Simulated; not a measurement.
# MgH2: a test of stability by relaxation

This session takes MgH2 and sets out to relax the cell and disturb the structure and relax it again.

Method: DFT PBE+D3(BJ), scalar-relativistic, plane waves, PAW.

1 further run of the same task is left out (it didn't finish).

### 1 The starting structure

Symmetry: Fm-3m, No. 225, cubic system. Conventional cell: a = 4.762 Å, b = 4.762 Å, c = 4.762 Å, α = 90.00°, β = 90.00°, γ = 90.00°. Around Mg (site symmetry m-3m) lie 8 H at 2.06 Å. H (site symmetry -43m) has 4 Mg at 2.06 Å as nearest neighbours.

As a file:

```cif
data_structure
_symmetry_space_group_name_H-M 'P 1'
_symmetry_Int_Tables_number 1
_cell_length_a 3.3673
_cell_length_b 3.3673
_cell_length_c 3.3673
_cell_angle_alpha 60.000
_cell_angle_beta 60.000
_cell_angle_gamma 60.000
_cell_volume 27.00
loop_
_atom_site_label
_atom_site_type_symbol
_atom_site_fract_x
_atom_site_fract_y
_atom_site_fract_z
_atom_site_occupancy
Mg1 Mg 0.00000 0.00000 0.00000 1
H1 H 0.75000 0.75000 0.75000 1
H2 H 0.25000 0.25000 0.25000 1
```

The structure comes from the Materials Project (structure only).

### 2 Quick check of gap, pressure and forces

input.yaml

```yaml
crystal:
  lattice:
    - [0.0, 2.3810671667, 2.3810671667]
    - [2.3810671667, 0.0, 2.3810671667]
    - [2.3810671667, 2.3810671667, 0.0]
  atoms:
    - { symbol: Mg, position: [0.0, 0.0, 0.0] }
    - { symbol: H, position: [0.75, 0.75, 0.75] }
    - { symbol: H, position: [0.25, 0.25, 0.25] }
basis:
  ecutwfc: 420
kpoints:
  mp_grid: { grid: [6, 6, 6] }
hamiltonian:
  xc: pbe
  dispersion: d3bj
scf:
  occupations: { method: gaussian, width: 0.1 }
output:
  forces: true
  stress: true
  eigenvalues: true
```

Run with:

```
$ dft run input.yaml --threads 1 --pin off --max-ram 2560MiB --backend cpu --events-out ev --progress --plain --runs-dir out
```

Log (excerpt; [...] marks lines left out):

```text
[...]
SCF converged after 6 iterations
Free energy (F): -1956.219752 eV
[...]
E sigma→0 (E₀):  -1956.218763 eV
Entropy (-TS):   -0.001979 eV (-0.660 meV/atom)
Fermi energy:    5.575508 eV
[...]
--- Forces (eV/Å), atoms counted from 1 ---
  atom   1  Mg    -0.00000000     0.00000000     0.00000000
  atom   2  H     -0.00000000     0.00000000     0.00000000
  atom   3  H      0.00000000    -0.00000000     0.00000000
[...]
--- Stress (GPa, compression-positive) ---
       -2.808796      -0.000000       0.000000
        0.000000      -2.808796       0.000000
        0.000000       0.000000      -2.808796
  P = ⅓ Tr σ = -2.8088 GPa (-28.088 kbar)
--- Band table (eV; the first three rows and the last of 16) ---
  k-point 0: bands = ["-70.7997", "-37.5447", "-37.5447", "-37.5447", "-4.2356", "6.6222", "15.0230", "15.0230", "15.0230", "17.6221"]
[...]
```

Run time: 0.56 s. Hardware: 1 thread of Arm Neoverse V1, shared host; peak memory 0.24 GiB.

From the probe: pressure -2.8 GPa, largest force 0.00 eV/Å, gap on this mesh none (metal). The gap decides the next run's mesh: 16×16×16 points.

### 3 Relaxing cell and atoms

input.yaml, as its differences from that of step 2:

```diff
@@ -12,3 +12,3 @@
 kpoints:
-  mp_grid: { grid: [6, 6, 6] }
+  mp_grid: { grid: [16, 16, 16] }
 hamiltonian:
@@ -22 +22,6 @@
   eigenvalues: true
+relax:
+  adjacent_minimum: "off"
+  f_tol: 0.005
+  max_steps: 80
+  cell: { stress_tol: 0.05 }
```

Run with:

```
$ dft run input.yaml --threads 1 --pin off --max-ram 2560MiB --backend cpu --events-out ev --progress --plain --runs-dir out
```

Log:

```text
Warning: RAYON_NUM_THREADS=1 ignored (pool sized by the plan → 1); use --threads N
Engine: dft, aarch64-unknown-linux-gnu
Pseudopotentials: kind: paw
Pseudopotential: Mg, paw, valence charge 10, recommended cutoff 420 eV (normal), Mg.paw
Pseudopotential: H, paw, valence charge 1, recommended cutoff 420 eV (normal), H.paw
Functional definition: PBE
  parameter kappa = 0.804
  parameter beta = 0.06672455060314922
  exchange = pbe_x(kappa = kappa, mu = beta*pi^2/3)
  correlation = pbe_c(beta = beta)
Crystal: 3 atoms, lattice volume = 26.999 Å³
Basis set: ecut = 420 eV, 531 PW (Γ), exchange–correlation on 48×48×48 points (8 copies of the dense FFT grid, shifted against one another)
Bands: 10, of which v1, the nominal top of the filled ones, is band 6 counted from 1 (5 counted from 0)
Symmetry: 48 space group operations
Space group: Fm-3m (ITA 225), of the structure as read, at distance tolerance 3.0e-5 Å
k-points: 145 of 4096
Non-local potential: Mg, projectors of the file, l = 0: 3, l = 1: 2, l = 2: 1
Non-local potential: H, projectors of the file, l = 0: 2, l = 1: 1
PAW form: soft (Blöchl's): semilocal exchange-correlation on the pseudo side does not see the compensation charge
PAW one-centre angular grid: Mg, 110 points (default); XC on 64 Gauss nodes
PAW one-centre angular grid: H, 110 points (default); XC on 64 Gauss nodes
Initial density: superposition of atomic densities (neutral atoms: chi_scale 0, normalization atom), corrected by the library's trained network
Initial wavefunctions: pseudopotential atomic-orbital guess
Functional: x = pbe(κ = 0.804, μ = 0.2195149727645171), c = pbe(β = 0.06672455060314922)
SCF iter   1: F=—  HF=-1956.224578 eV  |F-HF|=—  |Δ(HF+E_count)|=         —  Δρ=4.56e-3  dr2=4.90e-3  ethr=1.77e-3  ⟨swp⟩=5.0  Hψ=9275  notcnv=0
preconditioner: auto → none  [insulator: Δε(μ)=0.143 eV  Ē_g=11.545 eV  σ=0.100 eV  W_gap=0.64  n_scr=8 (ndim 8)  ℏωp=14.3 eV  f_vac=0.000  D(μ)=0.20/eV (n_scr^D=0)  ε∞_Penn≈2.5]
SCF iter   2: F=—  HF=-1956.222908 eV  |F-HF|=—  |Δ(HF+E_count)|=   1.67e-3  Δρ=1.35e-3  dr2=4.57e-4  ethr=4.08e-5  ⟨swp⟩=1.1  Hψ=2637  notcnv=0
SCF iter   3: F=—  HF=-1956.222805 eV  |F-HF|=—  |Δ(HF+E_count)|=   1.03e-4  Δρ=1.39e-4  dr2=2.21e-6  ethr=3.81e-6  ⟨swp⟩=2.0  Hψ=1717  notcnv=0
SCF iter   4: F=—  HF=-1956.222805 eV  |F-HF|=—  |Δ(HF+E_count)|=   1.63e-7  Δρ=1.71e-5  dr2=4.88e-8  ethr=1.84e-8  ⟨swp⟩=3.0  Hψ=2331  notcnv=0
iter 5 did not close the SCF: its close was put off for the readings that it lacked (scf_convergence_deferred on its scf_iter line)
SCF iter   5: F=-1956.222805 eV  HF=-1956.222805 eV  |F-HF|=9.52e-10  |Δ(HF+E_count)|=   1.26e-7  Δρ=2.46e-6  dr2=8.29e-10  ethr=4.07e-10  ⟨swp⟩=3.0  Hψ=2172  notcnv=0
SCF iter   6: F=-1956.222805 eV  HF=-1956.222805 eV  |F-HF|=4.09e-12  |Δ(HF+E_count)|=   1.30e-9  Δρ=3.85e-7  dr2=1.55e-11  ethr=6.91e-12  ⟨swp⟩=1.1  Hψ=4398  notcnv=0
SCF 1 converged in 6 iterations: F = -1956.222805 eV  dr2 = 1.55e-11
relax step   1: F+E_penalty+E_count = -1956.22280524 eV  Δ(F+E_penalty+E_count) = +0.000e0 eV  max|allowed force component| = 1.882e-21 eV/Å  Δτ_max = 0.0000 Å  P = -2.907 GPa  Ω = 26.999 Å³  (6 SCF iters, dr2 threshold 1.00e-7 eV, accepted)
Crystal: 3 atoms, lattice volume = 25.422 Å³
Initial density: handed on by an earlier stage of this run
Initial wavefunctions: those handed on with the density
iter 1 solved again at ethr=5.19e-5 eV; its pass at ethr=3.10e-3 eV (dr2=6.23e-3 eV) is discarded
SCF iter   1: F=—  HF=-1956.237725 eV  |F-HF|=—  |Δ(HF+E_count)|=         —  Δρ=5.39e-3  dr2=6.24e-3  ethr=5.19e-5  ⟨swp⟩=1.0  Hψ=11973  notcnv=0
preconditioner: auto → none  [metal: Δε(μ)=0.056 eV  Ē_g=11.989 eV  σ=0.100 eV  W_gap=0.30  n_scr=8 (ndim 8)  ℏωp=14.7 eV  f_vac=0.000  D(μ)=0.28/eV (n_scr^D=0)]
SCF iter   2: F=—  HF=-1956.236120 eV  |F-HF|=—  |Δ(HF+E_count)|=   1.61e-3  Δρ=1.73e-3  dr2=7.15e-4  ethr=5.19e-5  ⟨swp⟩=1.0  Hψ=1450  notcnv=0
SCF iter   3: F=—  HF=-1956.235955 eV  |F-HF|=—  |Δ(HF+E_count)|=   1.66e-4  Δρ=1.84e-4  dr2=5.89e-6  ethr=5.96e-6  ⟨swp⟩=2.0  Hψ=1716  notcnv=0
SCF iter   4: F=—  HF=-1956.235984 eV  |F-HF|=—  |Δ(HF+E_count)|=   2.95e-5  Δρ=3.51e-5  dr2=2.60e-7  ethr=2.50e-9  ⟨swp⟩=7.0  Hψ=8175  notcnv=0
SCF iter   5: F=-1956.235984 eV  HF=-1956.235984 eV  |F-HF|=4.32e-9  |Δ(HF+E_count)|=   2.63e-7  Δρ=5.87e-6  dr2=5.15e-9  ethr=2.17e-9  ⟨swp⟩=2.0  Hψ=5222  notcnv=0
SCF 2 converged in 5 iterations: F = -1956.235984 eV  dr2 = 5.15e-9
relax step   2: F+E_penalty+E_count = -1956.23598439 eV  Δ(F+E_penalty+E_count) = -1.318e-2 eV  max|allowed force component| = 3.313e-20 eV/Å  Δτ_max = 0.0000 Å  P = +0.675 GPa  Ω = 25.422 Å³  energy of the carried Pulay correction = +1.416e-3 eV  (5 SCF iters, dr2 threshold 3.00e-7 eV, accepted)
Crystal: 3 atoms, lattice volume = 25.705 Å³
iter 1 solved again at ethr=2.15e-6 eV; its pass at ethr=3.10e-3 eV (dr2=2.58e-4 eV) is discarded
SCF iter   1: F=—  HF=-1956.236319 eV  |F-HF|=—  |Δ(HF+E_count)|=         —  Δρ=1.01e-3  dr2=2.22e-4  ethr=2.15e-6  ⟨swp⟩=2.0  Hψ=10674  notcnv=0
preconditioner: auto → none  [metal: Δε(μ)=0.008 eV  Ē_g=11.870 eV  σ=0.100 eV  W_gap=0.04  n_scr=8 (ndim 8)  ℏωp=14.6 eV  f_vac=0.000  D(μ)=0.31/eV (n_scr^D=0)]
SCF iter   2: F=—  HF=-1956.236285 eV  |F-HF|=—  |Δ(HF+E_count)|=   3.40e-5  Δρ=3.22e-4  dr2=2.54e-5  ethr=1.85e-6  ⟨swp⟩=1.0  Hψ=1450  notcnv=0
SCF iter   3: F=-1956.236280 eV  HF=-1956.236280 eV  |F-HF|=8.81e-8  |Δ(HF+E_count)|=   5.63e-6  Δρ=3.51e-5  dr2=2.22e-7  ethr=2.50e-9  ⟨swp⟩=3.8  Hψ=7401  notcnv=0
SCF 3 converged in 3 iterations: F = -1956.236280 eV  dr2 = 2.22e-7
relax step   3: F+E_penalty+E_count = -1956.23627991 eV  Δ(F+E_penalty+E_count) = -2.955e-4 eV  max|allowed force component| = 2.409e-20 eV/Å  Δτ_max = 0.0000 Å  P = -0.039 GPa  Ω = 25.705 Å³  energy of the carried Pulay correction = +1.156e-3 eV  (3 SCF iters, dr2 threshold 3.00e-7 eV, accepted)
Initial wavefunctions: pseudopotential atomic-orbital guess (no wavefunctions were taken with the density)
iter 1 solved again at ethr=4.69e-8 eV; its pass at ethr=3.10e-3 eV (dr2=5.63e-6 eV) is discarded
SCF iter   1: F=—  HF=-1956.235225 eV  |F-HF|=—  |Δ(HF+E_count)|=         —  Δρ=1.39e-4  dr2=7.85e-7  ethr=4.69e-8  ⟨swp⟩=3.4  Hψ=13513  notcnv=0
preconditioner: auto → none  [metal: Δε(μ)=0.025 eV  Ē_g=11.884 eV  σ=0.100 eV  W_gap=0.14  n_scr=8 (ndim 8)  ℏωp=14.6 eV  f_vac=0.000  D(μ)=0.31/eV (n_scr^D=0)]
SCF iter   2: F=—  HF=-1956.235249 eV  |F-HF|=—  |Δ(HF+E_count)|=   2.39e-5  Δρ=6.73e-5  dr2=1.58e-7  ethr=6.55e-9  ⟨swp⟩=3.0  Hψ=2187  notcnv=0
SCF iter   3: F=—  HF=-1956.235250 eV  |F-HF|=—  |Δ(HF+E_count)|=   1.15e-6  Δρ=9.17e-6  dr2=4.84e-9  ethr=1.32e-9  ⟨swp⟩=2.0  Hψ=1744  notcnv=0
SCF iter   4: F=—  HF=-1956.235250 eV  |F-HF|=—  |Δ(HF+E_count)|=   2.09e-8  Δρ=7.72e-7  dr2=8.95e-11  ethr=4.04e-11  ⟨swp⟩=2.3  Hψ=2203  notcnv=0
SCF iter   5: F=-1956.235250 eV  HF=-1956.235250 eV  |F-HF|=0.00e0  |Δ(HF+E_count)|=  2.06e-10  Δρ=1.45e-7  dr2=1.89e-12  ethr=1.00e-12  ⟨swp⟩=6.6  Hψ=6963  notcnv=0
SCF 4 converged in 5 iterations: F = -1956.235250 eV  dr2 = 1.89e-12
relax step   4: F+E_penalty+E_count = -1956.23524969 eV  Δ(F+E_penalty+E_count) = +1.030e-3 eV  max|allowed force component| = 1.882e-20 eV/Å  Δτ_max = 0.0000 Å  P = -0.074 GPa  Ω = 25.705 Å³  stress off target by 7.44e-2 GPa  SCF on the basis re-selected at this cell (its energy is not comparable with the rows above)  (5 SCF iters)
basis re-selected at this cell: Δ(F+E_penalty+E_count) = +1.030e-3 eV, ΔP = -0.035 GPa vs the last step (what re-selecting the basis moved, of the pressure what is left beyond the Pulay correction that the steps carried, after the strain that the cell walked since its last selection, with what the two solves' SCF thresholds leave and, on support functions, any second-order correction that the steps lacked; it is no measure of the basis error at this ecutwfc). This SCF's stress stands 7.44e-2 GPa from its target on what of the cell is left free (relax.cell.stress_tol is 5.00e-2 GPa) and its largest allowed force component is 1.88e-20 eV/Å (relax.f_tol is 5.00e-3 eV/Å): not within both, so this SCF does not close the relaxation
Crystal: 3 atoms, lattice volume = 25.675 Å³
iter 1 solved again at ethr=2.20e-8 eV; its pass at ethr=3.10e-3 eV (dr2=2.64e-6 eV) is discarded
SCF iter   1: F=—  HF=-1956.235263 eV  |F-HF|=—  |Δ(HF+E_count)|=         —  Δρ=1.03e-4  dr2=2.35e-6  ethr=2.20e-8  ⟨swp⟩=2.0  Hψ=10673  notcnv=0
preconditioner: auto → none  [metal: Δε(μ)=0.024 eV  Ē_g=11.893 eV  σ=0.100 eV  W_gap=0.13  n_scr=8 (ndim 8)  ℏωp=14.7 eV  f_vac=0.000  D(μ)=0.31/eV (n_scr^D=0)]
SCF iter   2: F=—  HF=-1956.235284 eV  |F-HF|=—  |Δ(HF+E_count)|=   2.07e-5  Δρ=3.55e-5  dr2=2.99e-7  ethr=1.95e-8  ⟨swp⟩=1.4  Hψ=1576  notcnv=0
SCF iter   3: F=-1956.235284 eV  HF=-1956.235284 eV  |F-HF|=3.46e-10  |Δ(HF+E_count)|=   6.53e-8  Δρ=3.23e-6  dr2=1.81e-9  ethr=1.15e-10  ⟨swp⟩=3.0  Hψ=5491  notcnv=0
SCF 5 converged in 3 iterations: F = -1956.235284 eV  dr2 = 1.81e-9
relax step   5: F+E_penalty+E_count = -1956.23528364 eV  Δ(F+E_penalty+E_count) = -3.395e-5 eV  max|allowed force component| = 2.108e-20 eV/Å  Δτ_max = 0.0000 Å  P = -0.001 GPa  Ω = 25.675 Å³  energy of the carried Pulay correction = +2.692e-5 eV  (3 SCF iters, dr2 threshold 1.38e-8 eV, accepted)
iter 1 solved again at ethr=3.50e-8 eV; its pass at ethr=3.10e-3 eV (dr2=4.21e-6 eV) is discarded
SCF iter   1: F=—  HF=-1956.235242 eV  |F-HF|=—  |Δ(HF+E_count)|=         —  Δρ=7.33e-6  dr2=5.61e-9  ethr=3.50e-8  ⟨swp⟩=3.3  Hψ=13513  notcnv=0
preconditioner: auto → none  [metal: Δε(μ)=0.023 eV  Ē_g=11.893 eV  σ=0.100 eV  W_gap=0.13  n_scr=8 (ndim 8)  ℏωp=14.7 eV  f_vac=0.000  D(μ)=0.31/eV (n_scr^D=0)]
SCF iter   2: F=—  HF=-1956.235264 eV  |F-HF|=—  |Δ(HF+E_count)|=   2.14e-5  Δρ=3.16e-6  dr2=1.40e-9  ethr=4.67e-11  ⟨swp⟩=3.2  Hψ=2970  notcnv=0
SCF iter   3: F=—  HF=-1956.235264 eV  |F-HF|=—  |Δ(HF+E_count)|=  1.78e-10  Δρ=1.71e-6  dr2=4.07e-10  ethr=1.17e-11  ⟨swp⟩=2.0  Hψ=2179  notcnv=0
SCF iter   4: F=-1956.235264 eV  HF=-1956.235264 eV  |F-HF|=1.75e-11  |Δ(HF+E_count)|=  3.92e-10  Δρ=4.00e-7  dr2=1.90e-11  ethr=1.00e-12  ⟨swp⟩=4.7  Hψ=8041  notcnv=0
SCF 6 converged in 4 iterations: F = -1956.235264 eV  dr2 = 1.90e-11
relax step   6: F+E_penalty+E_count = -1956.23526359 eV  Δ(F+E_penalty+E_count) = +2.005e-5 eV  max|allowed force component| = 2.711e-20 eV/Å  Δτ_max = 0.0000 Å  P = -0.002 GPa  Ω = 25.675 Å³  stress off target by 1.53e-3 GPa  SCF on the basis re-selected at this cell (its energy is not comparable with the rows above)  (4 SCF iters)
basis re-selected at this cell: Δ(F+E_penalty+E_count) = +2.005e-5 eV, ΔP = -0.000 GPa vs the last step (what re-selecting the basis moved, of the pressure what is left beyond the Pulay correction that the steps carried, after the strain that the cell walked since its last selection, with what the two solves' SCF thresholds leave and, on support functions, any second-order correction that the steps lacked; it is no measure of the basis error at this ecutwfc). This SCF's stress stands 1.53e-3 GPa from its target on what of the cell is left free (relax.cell.stress_tol is 5.00e-2 GPa) and its largest allowed force component is 2.71e-20 eV/Å (relax.f_tol is 5.00e-3 eV/Å): within both
SCF converged after 4 iterations
Free energy (F): -1956.235264 eV
Harris-Foulkes:  -1956.235264 eV  (|F-HF|=1.75e-11)
Internal energy: -1956.233717 eV  (E = F + TS)
E sigma→0 (E₀):  -1956.234490 eV
Entropy (-TS):   -0.001547 eV (-0.516 meV/atom)
Fermi energy:    6.162065 eV
--- Per-component energies (eV) ---
  E_band       = -358.336783
  E_kinetic    = 105.888298
  E_local      = -1621.863961  (includes V_loc(G=0)·N_el)
  E_nonlocal   = 97.857032
  E_hartree    = 575.783563
  E_xc         = -48.286755
  E_vxc        = -62.387477  (∫ρ·V_xc dr)
  E_paw        = -293.462574  (= ΣΔE_a)
  E_vpaw       = -29.395208  (= ΣTr[D̂ρ^β])
  E_aug_tail   = -0.002453  (compensation charges beyond the density's cutoff)
  E_ewald      = -771.663783
  E_disp       = -0.483085  (pairwise vdW)
  E_smearing   = -0.001547  (= −TS)
  E_closure    = 0.000000  (closes the sum)
  Σ components = -1956.235264   (vs F -1956.235264, Δ=0.00e0)
--- Forces (eV/Å), atoms counted from 1 ---
  atom   1  Mg    -0.00000000    -0.00000000     0.00000000
  atom   2  H     -0.00000000     0.00000000     0.00000000
  atom   3  H      0.00000000    -0.00000000    -0.00000000
  max |Σ_I F_I| component: 1.13e-20 eV/Å
--- Stress (GPa, compression-positive) ---
       -0.001532       0.000000       0.000000
        0.000000      -0.001532      -0.000000
       -0.000000       0.000000      -0.001532
  P = ⅓ Tr σ = -0.0015 GPa (-0.015 kbar)
--- Band table (eV; the first three rows and the last of 145) ---
  k-point 0: bands = ["-70.2580", "-37.0013", "-37.0013", "-37.0013", "-4.1386", "7.1429", "15.6512", "15.6512", "15.6512", "18.5316"]
  k-point 1: bands = ["-70.2579", "-37.0022", "-37.0015", "-37.0015", "-4.0642", "6.9689", "15.2642", "15.5440", "15.5440", "18.7646"]
  k-point 2: bands = ["-70.2577", "-37.0047", "-37.0018", "-37.0018", "-3.8419", "6.4664", "14.5312", "15.3112", "15.3112", "18.0550"]
  k-point 144: bands = ["-70.2556", "-37.0169", "-37.0169", "-37.0099", "1.5586", "1.5586", "7.1089", "7.7882", "16.2113", "16.2113"]
--- Relaxed structure (4 steps of the walk, 4 accepted, 2 SCFs on fresh bases) ---
  F+E_penalty+E_count = -1956.23526359 eV   max|allowed force component| = 2.711e-20 eV/Å   (the final SCF, on the basis selected at the relaxed cell)
  cell:  # Å, volume = 25.6747 Å³
    - [2.4203017156254052e-34, 2.3414883081608457, 2.3414883081608457]
    - [2.3414883081608457, -6.369215041119487e-35, 2.3414883081608457]
    - [2.3414883081608457, 2.3414883081608457, -2.8024546180925747e-34]
  atoms:
    - { symbol: Mg, position: [-3.3560655689721086e-34, 2.47981071709215e-34, 3.058416733049758e-34] }
    - { symbol: H, position: [0.75, 0.75, 0.75] }
    - { symbol: H, position: [0.25, 0.25, 0.25] }
```

It took 16 s on 1 thread of Arm Neoverse V1, shared host; peak memory 0.32 GiB.

The steps of the relaxation:

| step | E - E(step 1) (eV/cell) | largest force component (eV/Å) | pressure (GPa) | volume (Å³) |
| --- | --- | --- | --- | --- |
| 1 | 0.0000 | 0.0000 | -2.91 | 27.00 |
| 2 | -0.0132 | 0.0000 | 0.68 | 25.42 |
| 3 | -0.0135 | 0.0000 | -0.04 | 25.70 |
| 4 | -0.0124 | 0.0000 | -0.07 | 25.70 |
| 5 | -0.0125 | 0.0000 | 0.00 | 25.67 |
| 6 | -0.0125 | 0.0000 | 0.00 | 25.67 |

Step 1 is the start. Steps 4, 6 each repeat the geometry before them on a plane-wave basis chosen anew, so the energy can jump there without any move.

Lengths and angles in the start's conventional setting:

|  | before | after | change |
| --- | --- | --- | --- |
| a (Å) | 4.762 | 4.683 | -1.7 % |
| b (Å) | 4.762 | 4.683 | -1.7 % |
| c (Å) | 4.762 | 4.683 | -1.7 % |
| volume (Å³/atom) | 9.00 | 8.56 | -4.9 % |
| shortest distance (Å) | 2.062 | 2.028 | -1.7 % |
| space group (0.01 Å) | Fm-3m | Fm-3m | same |

The run keeps the 48 symmetry operations of the start, so it could not have lowered the symmetry.

### 4 The reference: the undisturbed cell on the scan's mesh

input.yaml

```yaml
crystal:
  lattice:
    - [0.0, 2.3414883082, 2.3414883082]
    - [2.3414883082, 0.0, 2.3414883082]
    - [2.3414883082, 2.3414883082, 0.0]
  atoms:
    - { symbol: Mg, position: [0.0, 0.0, 0.0] }
    - { symbol: H, position: [0.75, 0.75, 0.75] }
    - { symbol: H, position: [0.25, 0.25, 0.25] }
basis:
  ecutwfc: 420
kpoints:
  mp_grid: { grid: [12, 12, 12] }
hamiltonian:
  xc: pbe
  dispersion: d3bj
scf:
  occupations: { method: gaussian, width: 0.15 }
output:
  forces: true
  stress: true
  eigenvalues: true
```

Run with:

```
$ dft run input.yaml --threads 1 --pin off --max-ram 2560MiB --backend cpu --events-out ev --progress --plain --runs-dir out
```

Log:

```text
Warning: RAYON_NUM_THREADS=1 ignored (pool sized by the plan → 1); use --threads N
[... 9 set-up lines as earlier in the session ...]
Crystal: 3 atoms, lattice volume = 25.675 Å³
Basis set: ecut = 420 eV, 531 PW (Γ), exchange–correlation on 48×48×48 points (8 copies of the dense FFT grid, shifted against one another)
Bands: 10, of which v1, the nominal top of the filled ones, is band 6 counted from 1 (5 counted from 0)
[... 2 set-up lines as earlier in the session ...]
k-points: 72 of 1728
[... 8 set-up lines as earlier in the session ...]
SCF iter   1: F=—  HF=-1956.237177 eV  |F-HF|=—  |Δ(HF+E_count)|=         —  Δρ=4.44e-3  dr2=4.36e-3  ethr=1.77e-3  ⟨swp⟩=5.0  Hψ=4481  notcnv=0
preconditioner: auto → none  [metal: Δε(μ)=0.185 eV  Ē_g=11.909 eV  σ=0.150 eV  W_gap=0.47  n_scr=8 (ndim 8)  ℏωp=14.7 eV  f_vac=0.000  D(μ)=0.28/eV (n_scr^D=0)  sad-step TF]
SCF iter   2: F=—  HF=-1956.236265 eV  |F-HF|=—  |Δ(HF+E_count)|=   9.12e-4  Δρ=2.38e-3  dr2=1.44e-3  ethr=3.63e-5  ⟨swp⟩=1.2  Hψ=1318  notcnv=0
SCF iter   3: F=—  HF=-1956.235807 eV  |F-HF|=—  |Δ(HF+E_count)|=   4.58e-4  Δρ=5.16e-4  dr2=1.89e-5  ethr=1.20e-5  ⟨swp⟩=2.6  Hψ=1019  notcnv=0
SCF iter   4: F=—  HF=-1956.235807 eV  |F-HF|=—  |Δ(HF+E_count)|=   5.03e-7  Δρ=8.75e-5  dr2=1.17e-6  ethr=1.58e-7  ⟨swp⟩=2.0  Hψ=1011  notcnv=0
iter 5 did not close the SCF: its close was put off for the readings that it lacked (scf_convergence_deferred on its scf_iter line)
SCF iter   5: F=-1956.235808 eV  HF=-1956.235808 eV  |F-HF|=1.20e-7  |Δ(HF+E_count)|=   5.26e-7  Δρ=2.72e-5  dr2=7.74e-8  ethr=9.79e-9  ⟨swp⟩=2.0  Hψ=1151  notcnv=0
SCF iter   6: F=-1956.235808 eV  HF=-1956.235808 eV  |F-HF|=3.34e-9  |Δ(HF+E_count)|=   6.51e-8  Δρ=4.19e-6  dr2=1.74e-9  ethr=6.45e-10  ⟨swp⟩=3.5  Hψ=3246  notcnv=0
SCF 1 converged in 6 iterations: F = -1956.235808 eV  dr2 = 1.74e-9
SCF converged after 6 iterations
Free energy (F): -1956.235808 eV
Harris-Foulkes:  -1956.235808 eV  (|F-HF|=3.34e-9)
Internal energy: -1956.232726 eV  (E = F + TS)
E sigma→0 (E₀):  -1956.234267 eV
Entropy (-TS):   -0.003081 eV (-1.027 meV/atom)
Fermi energy:    6.155388 eV
--- Per-component energies (eV) ---
  E_band       = -358.322244
  E_kinetic    = 105.848869
  E_local      = -1621.848806  (includes V_loc(G=0)·N_el)
  E_nonlocal   = 97.860860
  E_hartree    = 575.789309
  E_xc         = -48.273377
  E_vxc        = -62.371065  (∫ρ·V_xc dr)
  E_paw        = -293.460264  (= ΣΔE_a)
  E_vpaw       = -29.389977  (= ΣTr[D̂ρ^β])
  E_aug_tail   = -0.002449  (compensation charges beyond the density's cutoff)
  E_ewald      = -771.663783
  E_disp       = -0.483085  (pairwise vdW)
  E_smearing   = -0.003081  (= −TS)
  E_closure    = -0.000000  (closes the sum)
  Σ components = -1956.235808   (vs F -1956.235808, Δ=0.00e0)
--- Forces (eV/Å), atoms counted from 1 ---
  atom   1  Mg    -0.00000000     0.00000000    -0.00000000
  atom   2  H     -0.00000000    -0.00000000     0.00000000
  atom   3  H     -0.00000000     0.00000000     0.00000000
  max |Σ_I F_I| component: 2.48e-20 eV/Å
--- Stress (GPa, compression-positive) ---
       -0.033442      -0.000000       0.000000
       -0.000000      -0.033442      -0.000000
       -0.000000       0.000000      -0.033442
  P = ⅓ Tr σ = -0.0334 GPa (-0.334 kbar)
--- Band table (eV; the first three rows and the last of 72) ---
  k-point 0: bands = ["-70.2537", "-36.9971", "-36.9971", "-36.9971", "-4.1428", "7.1351", "15.6488", "15.6488", "15.6488", "18.5296"]
  k-point 1: bands = ["-70.2536", "-36.9986", "-36.9973", "-36.9973", "-4.0107", "6.8283", "15.0272", "15.4705", "15.4705", "18.5854"]
  k-point 2: bands = ["-70.2533", "-37.0029", "-36.9979", "-36.9979", "-3.6170", "5.9664", "14.0588", "15.1500", "15.1500", "17.4331"]
  k-point 71: bands = ["-70.2513", "-37.0126", "-37.0126", "-37.0056", "1.5533", "1.5533", "7.1052", "7.7863", "16.2078", "16.2078"]
```

It took 1.3 s on 1 thread of Arm Neoverse V1, shared host; peak memory 0.26 GiB.

The reference gives a free energy of -1956.2358 eV, pressure -0.03 GPa, largest force 0.000 eV/Å and gap on the mesh none (metal).

[end of part 1 of 3]
